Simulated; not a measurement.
# YRh: a line through an energy map

One line of a two-coordinate grid on YRh (Pm-3m, No. 221; 2 atoms in the cell): amplitude of mode 6 (138 cm⁻¹) is varied, at amplitude of mode 4 (138 cm⁻¹) = −0.227 Å.

Method: DFT PBE, scalar-relativistic, plane waves, PAW.

## (1) The structure to begin with

The structure is cubic, space group Pm-3m (No. 221). Conventional cell: a = 3.434 Å, b = 3.434 Å, c = 3.434 Å, α = 90.00°, β = 90.00°, γ = 90.00°. Y (site symmetry m-3m) has 8 Rh at 2.97 Å as nearest neighbours. Around Rh (site symmetry m-3m) lie 8 Y at 2.97 Å.

Structure file:

```cif
data_structure
_symmetry_space_group_name_H-M 'Pm-3m'
_symmetry_Int_Tables_number 221
_cell_length_a 3.4339
_cell_length_b 3.4339
_cell_length_c 3.4339
_cell_angle_alpha 90.000
_cell_angle_beta 90.000
_cell_angle_gamma 90.000
_cell_volume 40.49
loop_
_atom_site_label
_atom_site_type_symbol
_atom_site_symmetry_multiplicity
_atom_site_Wyckoff_symbol
_atom_site_fract_x
_atom_site_fract_y
_atom_site_fract_z
_atom_site_occupancy
Y1 Y 1 b 0.50000 0.50000 0.50000 1
Rh1 Rh 1 a 0.00000 0.00000 0.00000 1
```

This cell was relaxed beforehand with the same method: volume 20.25 Å³/atom, gap on the mesh none (metal).

## (2) The scan

The energy is mapped over two normal modes frozen in (zone-centre modes of the cell shown).

First coordinate, amplitude of mode 4 (138 cm⁻¹), largest displacement: 11 values from −0.227 Å. Second coordinate, amplitude of mode 6 (138 cm⁻¹), largest displacement: 11 values from −0.227 Å.

Nothing else is relaxed (the cell and all other modes fixed). Energies count from the relaxed high-symmetry cell. Points are written as (first, second).

The modes come from a phonon run on the reference cell, made beforehand.

The patterns, per unit of each coordinate (Å):

| atom | x1 | y1 | z1 | x2 | y2 | z2 |
| --- | --- | --- | --- | --- | --- | --- |
| Y1 | 1.000 | 0.000 | 0.000 | 0.000 | 0.000 | 1.000 |
| Rh2 | -0.864 | 0.000 | 0.000 | 0.000 | 0.000 | -0.864 |

## (3) The run at (−0.227 Å, −0.227 Å)

input.yaml reads:

```yaml
crystal:
  lattice:
    - [3.4339369814, 0.0, 0.0]
    - [0.0, 3.4339369814, 0.0]
    - [0.0, 0.0, 3.4339369814]
  atoms:
    - { symbol: "Y", position: [0.4338951177, 0.5, 0.4338951177] }
    - { symbol: Rh, position: [0.057111722, 0.0, 0.057111722] }
basis:
  ecutwfc: 420
kpoints:
  mp_grid: { grid: [14, 14, 14] }
hamiltonian:
  xc: pbe
scf:
  occupations: { method: gaussian, width: 0.15 }
output:
  forces: true
  stress: true
  eigenvalues: true
```

The run is started by

```
> dft run input.yaml --threads 1 --pin off --max-ram 2048MiB --backend cpu --events-out ev --progress --plain --runs-dir out
```

Standard output, shortened:

```text
Warning: RAYON_NUM_THREADS=1 ignored (pool sized by the plan → 1); use --threads N
[...]
Pseudopotentials: kind: paw
Pseudopotential: Y, paw, valence charge 11, recommended cutoff 420 eV (normal), Y.paw
Pseudopotential: Rh, paw, valence charge 17, recommended cutoff 420 eV (normal), Rh.paw
Functional definition: PBE
[...]
Crystal: 2 atoms, lattice volume = 40.493 Å³
Basis set: ecut = 420 eV, 751 PW (Γ), exchange–correlation on 48×48×48 points (8 copies of the dense FFT grid, shifted against one another)
Bands: 18, of which v1, the nominal top of the filled ones, is band 14 counted from 1 (13 counted from 0)
Symmetry: 4 space group operations
Space group: Amm2 (ITA 38), of the structure as read, at distance tolerance 3.4e-5 Å
k-points: 456 of 2744 (time reversal used)
[...]
SCF iter   1: F=—  HF=-10252.498055 eV  |F-HF|=—  |Δ(HF+E_count)|=         —  Δρ=3.86e-3  dr2=4.21e-3  ethr=1.77e-3  ⟨swp⟩=4.1  Hψ=33173  notcnv=0
[...]
SCF iter   7: F=-10252.499926 eV  HF=-10252.499926 eV  |F-HF|=6.28e-8  |Δ(HF+E_count)|=   3.32e-7  Δρ=1.20e-5  dr2=7.96e-8  ethr=3.57e-10  ⟨swp⟩=3.0  Hψ=32669  notcnv=0
the search or the solves at the SCF's close seem to have found levels that the self-consistency loop had missed (the run counts 1). By its estimate they hold under 1e-12 electrons; where the run keeps them, the occupations were computed again with them
[...]
SCF converged after 7 iterations
Free energy (F): -10252.499926 eV
[...]
E sigma→0 (E₀):  -10252.493407 eV
Entropy (-TS):   -0.013038 eV (-6.519 meV/atom)
Fermi energy:    15.159565 eV
[...]
--- Forces (eV/Å), atoms counted from 1 ---
  atom   1  Y      1.96842909     0.00000000     1.96842909
  atom   2  Rh    -1.96866217     0.00000000    -1.96866217
[...]
--- Stress (GPa, compression-positive) ---
        7.689391       0.000000       5.167755
        0.000000      13.937112       0.000000
        5.167755       0.000000       7.689391
  P = ⅓ Tr σ = 9.7720 GPa (97.720 kbar)
--- Band table (eV; the first three rows and the last of 456) ---
  k-point 0: bands = ["-62.7831", "-30.7850", "-30.7746", "-30.6495", "-26.8084", "-6.7655", "-6.7081", "-6.6914", "9.5654", "11.0891", "11.6703", "13.0139", "13.6259", "13.6757", "16.2311", "17.4629", "20.2322", "20.5459"]
[...]
```

Run time: 30 s. Hardware: 1 thread of Arm Neoverse V2, shared host; peak memory 0.59 GiB.

Energy on the map's scale: 0.726 eV.

## (4) Point (−0.227 Å, −0.182 Å)

Changes to input.yaml since step 3:

```diff
@@ -6,4 +6,4 @@
   atoms:
-    - { symbol: "Y", position: [0.4338951177, 0.5, 0.4338951177] }
-    - { symbol: Rh, position: [0.057111722, 0.0, 0.057111722] }
+    - { symbol: "Y", position: [0.4338951177, 0.5, 0.4471160942] }
+    - { symbol: Rh, position: [0.057111722, 0.0, 0.0456893776] }
 basis:
```

The run is started by

```
> dft run input.yaml --threads 1 --pin off --max-ram 2048MiB --backend cpu --events-out ev --progress --plain --runs-dir out
```

Standard output, shortened:

```text
Warning: RAYON_NUM_THREADS=1 ignored (pool sized by the plan → 1); use --threads N
[...]
[... 4 set-up lines as earlier in the session ...]
[...]
Crystal: 2 atoms, lattice volume = 40.493 Å³
Basis set: ecut = 420 eV, 751 PW (Γ), exchange–correlation on 48×48×48 points (8 copies of the dense FFT grid, shifted against one another)
Bands: 18, of which v1, the nominal top of the filled ones, is band 14 counted from 1 (13 counted from 0)
Symmetry: 2 space group operations
Space group: Pm (ITA 6), of the structure as read, at distance tolerance 3.4e-5 Å
k-points: 800 of 2744 (time reversal used)
[...]
the search or the solves at the SCF's close seem to have found levels that the self-consistency loop had missed (the run counts 1). By its estimate they hold under 1e-12 electrons; where the run keeps them, the occupations were computed again with them
[...]
SCF converged after 7 iterations
Free energy (F): -10252.650729 eV
[...]
E sigma→0 (E₀):  -10252.644010 eV
Entropy (-TS):   -0.013438 eV (-6.719 meV/atom)
Fermi energy:    15.157717 eV
[...]
--- Forces (eV/Å), atoms counted from 1 ---
  atom   1  Y      1.77194831     0.00000000     1.59108754
  atom   2  Rh    -1.77225168     0.00000000    -1.59120005
[...]
--- Stress (GPa, compression-positive) ---
        5.128872       0.000000       4.153146
        0.000000      11.205163       0.000000
        4.153147       0.000000       7.382448
  P = ⅓ Tr σ = 7.9055 GPa (79.055 kbar)
--- Band table (eV; the first three rows and the last of 800) ---
  k-point 0: bands = ["-62.7725", "-30.7522", "-30.7497", "-30.6479", "-26.8320", "-6.7639", "-6.7115", "-6.7057", "9.5403", "11.1448", "11.6490", "13.1004", "13.6436", "13.6801", "16.3757", "17.4754", "20.3396", "20.5544"]
[...]
```

Run time: 52 s. Hardware: 1 thread of Arm Neoverse V2, shared host; peak memory 0.81 GiB.

That is 0.575 eV from the zero.

## (5) The run at (−0.227 Å, −0.136 Å)

Changes to input.yaml since step 4:

```diff
@@ -6,4 +6,4 @@
   atoms:
-    - { symbol: "Y", position: [0.4338951177, 0.5, 0.4471160942] }
-    - { symbol: Rh, position: [0.057111722, 0.0, 0.0456893776] }
+    - { symbol: "Y", position: [0.4338951177, 0.5, 0.4603370706] }
+    - { symbol: Rh, position: [0.057111722, 0.0, 0.0342670332] }
 basis:
```

The run is started by

```
> dft run input.yaml --threads 1 --pin off --max-ram 2048MiB --backend cpu --events-out ev --progress --plain --runs-dir out
```

Standard output, shortened:

```text
[...]
SCF converged after 7 iterations
Free energy (F): -10252.768687 eV
[...]
E sigma→0 (E₀):  -10252.761924 eV
Entropy (-TS):   -0.013526 eV (-6.763 meV/atom)
Fermi energy:    15.160339 eV
[...]
--- Forces (eV/Å), atoms counted from 1 ---
  atom   1  Y      1.62438927     0.00000000     1.19477846
  atom   2  Rh    -1.62462603     0.00000000    -1.19487174
[...]
--- Stress (GPa, compression-positive) ---
        3.228577       0.000000       3.119745
        0.000000       8.978621       0.000000
        3.119745       0.000000       6.951286
  P = ⅓ Tr σ = 6.3862 GPa (63.862 kbar)
--- Band table (eV; the first three rows and the last of 800) ---
  k-point 0: bands = ["-62.7662", "-30.7302", "-30.7287", "-30.6499", "-26.8556", "-6.7687", "-6.7194", "-6.7190", "9.5199", "11.1645", "11.6600", "13.1625", "13.6603", "13.6836", "16.4477", "17.5476", "20.4306", "20.5583"]
[...]
```

It took 38 s on 1 thread of Arm Neoverse V2, shared host; peak memory 0.81 GiB.

That is 0.457 eV from the zero.

## (6) The same system, input altered

Changes to input.yaml since step 5:

```diff
@@ -11,3 +11,3 @@
 kpoints:
-  mp_grid: { grid: [14, 14, 14] }
+  mp_grid: { grid: [1, 1, 1] }
 hamiltonian:
@@ -16,5 +16,6 @@
   occupations: { method: gaussian, width: 0.15 }
+  max_iter: 75
 output:
   forces: true
+  eigenvalues: true
   stress: true
-  eigenvalues: true
```

The run is started by

```
> dft run input.yaml --threads 1 --pin off --max-ram 2048MiB --backend cpu --events-out ev --progress --plain --runs-dir out
```

Standard output, shortened:

```text
Warning: RAYON_NUM_THREADS=1 ignored (pool sized by the plan → 1); use --threads N
[...]
[... 4 set-up lines as earlier in the session ...]
[...]
Crystal: 2 atoms, lattice volume = 40.493 Å³
Basis set: ecut = 420 eV, 751 PW (Γ), exchange–correlation on 48×48×48 points (8 copies of the dense FFT grid, shifted against one another)
Bands: 18, of which v1, the nominal top of the filled ones, is band 14 counted from 1 (13 counted from 0)
[... 2 set-up lines as earlier in the session ...]
k-points: 1
[...]
SCF iter   1: F=—  HF=-10259.475328 eV  |F-HF|=—  |Δ(HF+E_count)|=         —  Δρ=5.45e-2  dr2=3.62e-1  ethr=1.77e-3  ⟨swp⟩=4.0  Hψ=76  notcnv=0
[...]
SCF iter   7: F=-10259.416914 eV  HF=-10259.416914 eV  |F-HF|=7.61e-9  |Δ(HF+E_count)|=   3.21e-8  Δρ=9.49e-6  dr2=1.23e-8  ethr=3.57e-10  ⟨swp⟩=5.0  Hψ=79  notcnv=0
[...]
SCF converged after 7 iterations
Free energy (F): -10259.416914 eV
[...]
E sigma→0 (E₀):  -10259.416914 eV
Fermi energy:    15.244484 eV
[...]
--- Forces (eV/Å), atoms counted from 1 ---
  atom   1  Y      3.41081307     0.00000000     1.87697780
  atom   2  Rh    -3.41083594     0.00000000    -1.87699120
[...]
--- Stress (GPa, compression-positive) ---
      -12.574224       0.000000      -5.883505
        0.000000     -17.080168       0.000000
       -5.883519       0.000000     -12.197418
  P = ⅓ Tr σ = -13.9506 GPa (-139.506 kbar)
--- Band table (eV) ---
  k-point 0: bands = ["-62.3973", "-30.5111", "-30.4351", "-30.1062", "-26.9034", "-6.8206", "-6.7636", "-6.7455", "9.5400", "11.2324", "11.8176", "13.3250", "14.0149", "14.0212", "16.4641", "17.5547", "20.4272", "20.5543"]
```

It took 0.45 s on 1 thread of Arm Neoverse V2, shared host; peak memory 0.26 GiB.

## (7) Checking the result

The run converged and reported no error. It gives a pressure of -14 GPa, far from the sound run.

Look at the input: kpoints.mp_grid.grid is [1, 1, 1]. The zone is sampled at a single point, which suits only large cells or molecules.

The way back: set kpoints.mp_grid.grid to [14, 14, 14].

| run | ending | energy change | pressure (GPa) | gap (eV) | force (eV/Å) | cycles | time |
| --- | --- | --- | --- | --- | --- | --- | --- |
| step 5 | converged | 0 | 6.4 | 0.00 | 2.02 | 7 | 38 s |
| altered | converged | -3.32 eV/atom | -14.0 | 2.44 | 3.89 | 7 | 0.45 s |

Changing the k-point mesh moves the energy by -3.32 eV/atom, and the pressure goes from 6.4 to -14.0 GPa, a gap of 2.44 eV opens on the mesh and the largest force goes from 2.02 to 3.89 eV/Å. Sampling errors have no fixed sign. A gap read on a mesh depends on which points the mesh holds, so that change can be sampling alone. Cost: the same number of cycles, 0.45 s against 38 s.

## (8) Grid point (−0.227 Å, −0.091 Å)

Changes to input.yaml since step 5:

```diff
@@ -6,4 +6,4 @@
   atoms:
-    - { symbol: "Y", position: [0.4338951177, 0.5, 0.4603370706] }
-    - { symbol: Rh, position: [0.057111722, 0.0, 0.0342670332] }
+    - { symbol: "Y", position: [0.4338951177, 0.5, 0.4735580471] }
+    - { symbol: Rh, position: [0.057111722, 0.0, 0.0228446888] }
 basis:
```

The run is started by

```
> dft run input.yaml --threads 1 --pin off --max-ram 2048MiB --backend cpu --events-out ev --progress --plain --runs-dir out
```

Standard output, shortened:

```text
Warning: RAYON_NUM_THREADS=1 ignored (pool sized by the plan → 1); use --threads N
[...]
[... 4 set-up lines as earlier in the session ...]
[...]
Crystal: 2 atoms, lattice volume = 40.493 Å³
Basis set: ecut = 420 eV, 751 PW (Γ), exchange–correlation on 48×48×48 points (8 copies of the dense FFT grid, shifted against one another)
Bands: 18, of which v1, the nominal top of the filled ones, is band 14 counted from 1 (13 counted from 0)
[... 2 set-up lines as earlier in the session ...]
k-points: 800 of 2744 (time reversal used)
[...]
SCF iter   1: F=—  HF=-10252.850958 eV  |F-HF|=—  |Δ(HF+E_count)|=         —  Δρ=2.19e-3  dr2=8.47e-4  ethr=1.77e-3  ⟨swp⟩=4.0  Hψ=58130  notcnv=0
[...]
SCF iter   7: F=-10252.852809 eV  HF=-10252.852809 eV  |F-HF|=1.47e-8  |Δ(HF+E_count)|=   3.15e-8  Δρ=6.10e-6  dr2=1.98e-8  ethr=3.57e-10  ⟨swp⟩=4.0  Hψ=45067  notcnv=0
[...]
SCF converged after 7 iterations
Free energy (F): -10252.852809 eV
[...]
E sigma→0 (E₀):  -10252.846112 eV
Entropy (-TS):   -0.013395 eV (-6.698 meV/atom)
Fermi energy:    15.163244 eV
[...]
--- Forces (eV/Å), atoms counted from 1 ---
  atom   1  Y      1.52315151     0.00000000     0.79333652
  atom   2  Rh    -1.52332868     0.00000000    -0.79339914
[...]
--- Stress (GPa, compression-positive) ---
        1.943661       0.000000       2.080772
        0.000000       7.344534       0.000000
        2.080772       0.000000       6.497128
  P = ⅓ Tr σ = 5.2618 GPa (52.618 kbar)
--- Band table (eV; the first three rows and the last of 800) ---
  k-point 0: bands = ["-62.7627", "-30.7154", "-30.7134", "-30.6535", "-26.8755", "-6.7767", "-6.7290", "-6.7281", "9.5048", "11.1640", "11.6849", "13.2026", "13.6752", "13.6866", "16.4683", "17.6465", "20.4985", "20.5577"]
[...]
```

Wall time 37 s (1 thread of Arm Neoverse V2, shared host); peak memory 0.81 GiB.

On the map this point reads 0.373 eV.

## (9) The run at (−0.227 Å, −0.045 Å)

Changes to input.yaml since step 8:

```diff
@@ -6,4 +6,4 @@
   atoms:
-    - { symbol: "Y", position: [0.4338951177, 0.5, 0.4735580471] }
-    - { symbol: Rh, position: [0.057111722, 0.0, 0.0228446888] }
+    - { symbol: "Y", position: [0.4338951177, 0.5, 0.4867790235] }
+    - { symbol: Rh, position: [0.057111722, 0.0, 0.0114223444] }
 basis:
```

The run is started by

```
> dft run input.yaml --threads 1 --pin off --max-ram 2048MiB --backend cpu --events-out ev --progress --plain --runs-dir out
```

Standard output, shortened:

```text
[...]
SCF converged after 6 iterations
Free energy (F): -10252.903049 eV
[...]
E sigma→0 (E₀):  -10252.896450 eV
Entropy (-TS):   -0.013199 eV (-6.599 meV/atom)
Fermi energy:    15.164902 eV
[...]
--- Forces (eV/Å), atoms counted from 1 ---
  atom   1  Y      1.46401558     0.00000000     0.39458190
  atom   2  Rh    -1.46414213     0.00000000    -0.39494371
[...]
--- Stress (GPa, compression-positive) ---
        1.200920       0.000000       1.040240
        0.000000       6.357453       0.000000
        1.040239       0.000000       6.155363
  P = ⅓ Tr σ = 4.5712 GPa (45.712 kbar)
--- Band table (eV; the first three rows and the last of 800) ---
  k-point 0: bands = ["-62.7610", "-30.7055", "-30.7046", "-30.6572", "-26.8888", "-6.7838", "-6.7351", "-6.7347", "9.4955", "11.1585", "11.7062", "13.2246", "13.6858", "13.6889", "16.4677", "17.7276", "20.5397", "20.5549"]
[...]
```

It took 36 s on 1 thread of Arm Neoverse V2, shared host; peak memory 0.81 GiB.

Energy on the map's scale: 0.323 eV.

## (10) Point (−0.227 Å, 0.000 Å)

Changes to input.yaml since step 9:

```diff
@@ -6,4 +6,4 @@
   atoms:
-    - { symbol: "Y", position: [0.4338951177, 0.5, 0.4867790235] }
-    - { symbol: Rh, position: [0.057111722, 0.0, 0.0114223444] }
+    - { symbol: "Y", position: [0.4338951177, 0.5, 0.5] }
+    - { symbol: Rh, position: [0.057111722, 0.0, 0.0] }
 basis:
```

The run is started by

```
> dft run input.yaml --threads 1 --pin off --max-ram 2048MiB --backend cpu --events-out ev --progress --plain --runs-dir out
```

Standard output, shortened:

```text
Warning: RAYON_NUM_THREADS=1 ignored (pool sized by the plan → 1); use --threads N
[...]
[... 4 set-up lines as earlier in the session ...]
[...]
Crystal: 2 atoms, lattice volume = 40.493 Å³
Basis set: ecut = 420 eV, 751 PW (Γ), exchange–correlation on 48×48×48 points (8 copies of the dense FFT grid, shifted against one another)
Bands: 18, of which v1, the nominal top of the filled ones, is band 14 counted from 1 (13 counted from 0)
Symmetry: 8 space group operations
Space group: P4mm (ITA 99), of the structure as read, at distance tolerance 3.4e-5 Å
k-points: 288 of 2744 (time reversal used)
[...]
SCF iter   1: F=—  HF=-10252.918056 eV  |F-HF|=—  |Δ(HF+E_count)|=         —  Δρ=2.13e-3  dr2=9.85e-4  ethr=1.77e-3  ⟨swp⟩=4.1  Hψ=20948  notcnv=0
[...]
SCF iter   6: F=-10252.919736 eV  HF=-10252.919736 eV  |F-HF|=6.35e-9  |Δ(HF+E_count)|=   1.29e-8  Δρ=5.65e-6  dr2=1.27e-8  ethr=3.57e-10  ⟨swp⟩=4.1  Hψ=17295  notcnv=0
[...]
SCF converged after 6 iterations
Free energy (F): -10252.919736 eV
[...]
E sigma→0 (E₀):  -10252.913180 eV
Entropy (-TS):   -0.013111 eV (-6.555 meV/atom)
Fermi energy:    15.165382 eV
[...]
--- Forces (eV/Å), atoms counted from 1 ---
  atom   1  Y      1.44451213     0.00000000     0.00000000
  atom   2  Rh    -1.44462540     0.00000000     0.00000000
[...]
--- Stress (GPa, compression-positive) ---
        0.957954      -0.000000       0.000000
       -0.000000       6.028868       0.000000
        0.000000       0.000000       6.028868
  P = ⅓ Tr σ = 4.3386 GPa (43.386 kbar)
--- Band table (eV; the first three rows and the last of 288) ---
  k-point 0: bands = ["-62.7604", "-30.7018", "-30.7018", "-30.6588", "-26.8935", "-6.7865", "-6.7371", "-6.7371", "9.4924", "11.1559", "11.7142", "13.2315", "13.6897", "13.6897", "16.4654", "17.7585", "20.5534", "20.5534"]
[...]
```

Run time: 12 s. Hardware: 1 thread of Arm Neoverse V2, shared host; peak memory 0.48 GiB.

Energy on the map's scale: 0.306 eV.

## (11) The line in numbers

```
amplitude of mode 6 (138 cm⁻¹), largest displacement (Å)  step  energy (eV)  slope (eV per Å)  pressure (GPa)  largest force on an atom (eV/Å)
                                                  −0.227     3        0.726              −3.7            9.77                             2.78
                                                  −0.182     4        0.575              −3.0            7.91                             2.38
                                                  −0.136     5        0.457              −2.2            6.39                             2.02
                                                  −0.091     8        0.373              −1.5            5.26                             1.72
                                                  −0.045     9        0.323              −0.7            4.57                             1.52
                                                   0.000    10        0.306               0.0            4.34                             1.45
                                                   0.045     –        0.323               0.7            4.57                             1.52
                                                   0.091     –        0.373               1.5            5.26                             1.72
                                                   0.136     –        0.457               2.2            6.39                             2.02
                                                   0.182     –        0.575               3.0            7.91                             2.38
                                                   0.227     –        0.726               3.7            9.77                             2.78
```

Energies count from the relaxed high-symmetry cell. Rows without a step come from runs not printed here or follow by symmetry. Slopes come from the forces and the stress, not from differences of energies.

| run | outcome |
| --- | --- |
| step 6, run with mp_grid.grid [1, 1, 1] (against step 5) | converged, 7 SCF cycles; not a sound result |

In words: Along the line the energy is lowest at 0.000 Å, 0.306 eV from the zero. A fit to energies and slopes at the lowest point and its two neighbours puts the minimum at 0.0000 Å, with a curvature of about 16 eV per Å². The highest point, at −0.227 Å, lies 0.420 eV above the lowest. This is one cut through a surface in two coordinates; the map's lowest point lies off it. A rigid map gives upper bounds: relaxing the other coordinates can only lower a point.
